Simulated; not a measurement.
# Cu(CNMe)(NH2) (C₂H₅CuN₂): geometry, orbitals and charge

Aim: characterise Cu(CNMe)(NH2) (C₂H₅CuN₂) as a singlet: its structure, frontier levels and distribution of charge.

The runs use an electronic-structure code, Gaussian basis; RKS PBE0-D4/def2-TZVP.

Levels to be run: a search for the lowest solution at PBE0-D4/def2-SVP; a single point at PBE0-D4/def2-TZVP.

2 further runs of the same task are left out: 2 set aside as unsound or not needed.

**1. The relaxed structure**

The singlet was relaxed beforehand with r2SCAN-D4/def2-SVP.

10 atoms, charge 0, spin multiplicity 1.

Atoms are counted from 1 here; the program's logs count them from 0.

Bond lengths: C1–Cu3 1.778 Å, C1–N4 1.180 Å, C2–N4 1.405 Å, C2–H6 1.102 Å, C2–H7 1.102 Å, C2–H8 1.101 Å, Cu3–N5 1.798 Å, N5–H9 1.019 Å, N5–H10 1.019 Å. Angles: Cu3–C1–N4 178.4°, N4–C2–H6 110.4°, N4–C2–H7 110.5°, N4–C2–H8 110.1°, H6–C2–H7 108.7°, H6–C2–H8 108.5°, H7–C2–H8 108.6°, C1–Cu3–N5 178.9°, C1–N4–C2 179.1°, Cu3–N5–H9 121.2°, Cu3–N5–H10 121.2°, H9–N5–H10 106.9°.

No spin-orbit coupling is included.

Bonds by kind at the end (by distance):

```csv
bond,count,shortest (Å),longest (Å)
C–N,2,1.180,1.405
Cu–N,1,1.798,1.798
C–Cu,1,1.778,1.778
C–H,3,1.101,1.102
H–N,2,1.019,1.019
```

**2. Searching for the lowest solution, PBE0-D4/def2-SVP**

start.molden holds the orbitals of an earlier run on this state, given as this run's starting guess.

File in.yaml:

```yaml
crystal:
  periodic: [false, false, false]
  atoms:
    - {symbol: C, position_ang: [0.001747, 0.072127, 0.092175]}
    - {symbol: C, position_ang: [-0.007028, -0.016579, 2.674928]}
    - {symbol: Cu, position_ang: [0.005364, 0.096795, -1.686062]}
    - {symbol: N, position_ang: [-0.000617, 0.021878, 1.270718]}
    - {symbol: N, position_ang: [0.009550, 0.157551, -3.483242]}
    - {symbol: H, position_ang: [-0.740608, -0.755197, 3.035023]}
    - {symbol: H, position_ang: [-0.269725, 0.971093, 3.087018]}
    - {symbol: H, position_ang: [0.988415, -0.300321, 3.050676]}
    - {symbol: H, position_ang: [0.824764, -0.135679, -4.019065]}
    - {symbol: H, position_ang: [-0.811872, -0.111668, -4.022180]}
basis:
  gaussian: {orbitals: def2-SVP, initial_orbitals: start.molden}
hamiltonian: {xc: pbe0, dispersion: d4}
output: {orbitals: {seedname: orbitals}}
```

On the command line:

```bash
> dft run in.yaml --threads 2 --pin off --events-out ev --progress --plain --max-ram 4352MiB
```

The log of the run:

```text
Functional definition: PBE0
  name "PBE0"
  cite "Adamo & Barone, J. Chem. Phys. 110, 6158 (1999) doi:10.1063/1.478522"
  cite "Perdew, Burke & Ernzerhof, Phys. Rev. Lett. 77, 3865 (1996) doi:10.1103/PhysRevLett.77.3865"
  parent pbe
  parameter a = 0.25
  parameter kappa = 0.804
  parameter beta = 0.06672455060314922
  exchange = (1 - a)*pbe_x(kappa = kappa, mu = beta*pi^2/3) + a*exact_x
  correlation = pbe_c(beta = beta)
1185 factors; integrals over basis functions are off by at most 1.2e-3 eV
mean field evaluation 1: about -49655.6188 eV, gradient 1.7e2 eV
mean field evaluation 2: about -49699.6676 eV, gradient 7.0e1 eV
mean field evaluation 4: about -49751.3696 eV, gradient 2.3e1 eV
mean field evaluation 8: about -49752.7473 eV, gradient 2.4e-3 eV
mean field evaluation 16: about -49752.2647 eV, gradient 9.8e0 eV
mean field -49752.74733510 eV, -1828.3797409415 hartree, gradient 4.8e-5 eV, S^2 0.000000; 1 other end points of the search recorded, 0 dependent functions left out
reference -49752.74737802 eV, -1828.3797425187 hartree; 30, 30 occupied and 82, 82 virtual orbitals, 1185 factors
Total energy: -49752.88857535 eV, -1828.3849314251 hartree
```

It took 3.9 s on 2 threads of Arm Neoverse V1, shared host.

From the report: HOMO -4.50 eV, LUMO -0.52 eV.

**3. Single point, PBE0-D4/def2-TZVP**

Changes to in.yaml since step 2:

```diff
@@ -14,4 +14,5 @@
 basis:
-  gaussian: {orbitals: def2-SVP, initial_orbitals: start.molden}
+  gaussian: {orbitals: def2-TZVP, initial_orbitals: start.molden}
 hamiltonian: {xc: pbe0, dispersion: d4}
+scf: {omitted_lower_state_checks: [starts]}
 output: {orbitals: {seedname: orbitals}}
```

Same command.

The log of the run:

```text
Functional definition: PBE0
  name "PBE0"
  cite "Adamo & Barone, J. Chem. Phys. 110, 6158 (1999) doi:10.1063/1.478522"
  cite "Perdew, Burke & Ernzerhof, Phys. Rev. Lett. 77, 3865 (1996) doi:10.1103/PhysRevLett.77.3865"
  parent pbe
  parameter a = 0.25
  parameter kappa = 0.804
  parameter beta = 0.06672455060314922
  exchange = (1 - a)*pbe_x(kappa = kappa, mu = beta*pi^2/3) + a*exact_x
  correlation = pbe_c(beta = beta)
these checks for a lower state are left out or cut short: starts
1432 factors; their error is unknown
mean field evaluation 1: about -49761.5772 eV, gradient 1.4e2 eV
mean field evaluation 2: about -49765.1446 eV, gradient 4.7e0 eV
mean field evaluation 4: about -49765.2914 eV, gradient 4.6e-1 eV
mean field evaluation 8: about -49765.2917 eV, gradient 2.7e-5 eV
mean field -49765.29168250 eV, -1828.8407372056 hartree, gradient 2.7e-5 eV, S^2 0.000000; 0 other end points of the search recorded, 0 dependent functions left out
reference -49765.29172259 eV, -1828.8407386790 hartree; 30, 30 occupied and 169, 169 virtual orbitals, 1432 factors
Total energy: -49765.43291993 eV, -1828.8459275854 hartree
Checks for a lower state left out: starts
```

Wall time 6 s (2 threads of Arm Neoverse V1, shared host).

Report: HOMO -4.98 eV, LUMO -0.78 eV.

Mulliken charges, from this run's orbitals:

```csv
atom,value (e)
C1,-0.15
C2,-0.27
Cu3,0.13
N4,0.02
N5,-0.68
H6,0.17
H7,0.17
H8,0.17
H9,0.22
H10,0.22
```

Largest Mayer bond orders: C1–N4 2.32; Cu3–N5 1.04; C2–H7 0.95; C2–H6 0.95; C2–H8 0.95; C2–N4 0.94; N5–H9 0.93; N5–H10 0.93; C1–Cu3 0.77.

**4. What came out**

| quantity | value |
| --- | --- |
| point group | C1 |
| near neighbours of the metal | C 1.78, N 1.80 Å |
| HOMO, LUMO at PBE0-D4/def2-TZVP | -4.98, -0.78 eV |
| charge on the metal (Mulliken, PBE0-D4/def2-TZVP) | +0.13 e |

The metal has 2 near neighbours by the distance rule, from 1.78 to 1.80 Å. No usable vibrations, so a minimum isn't proven. Whether this spin is the lowest isn't tested here. The point group is read from a loosely relaxed geometry; soft torsions can leave it below the true symmetry.
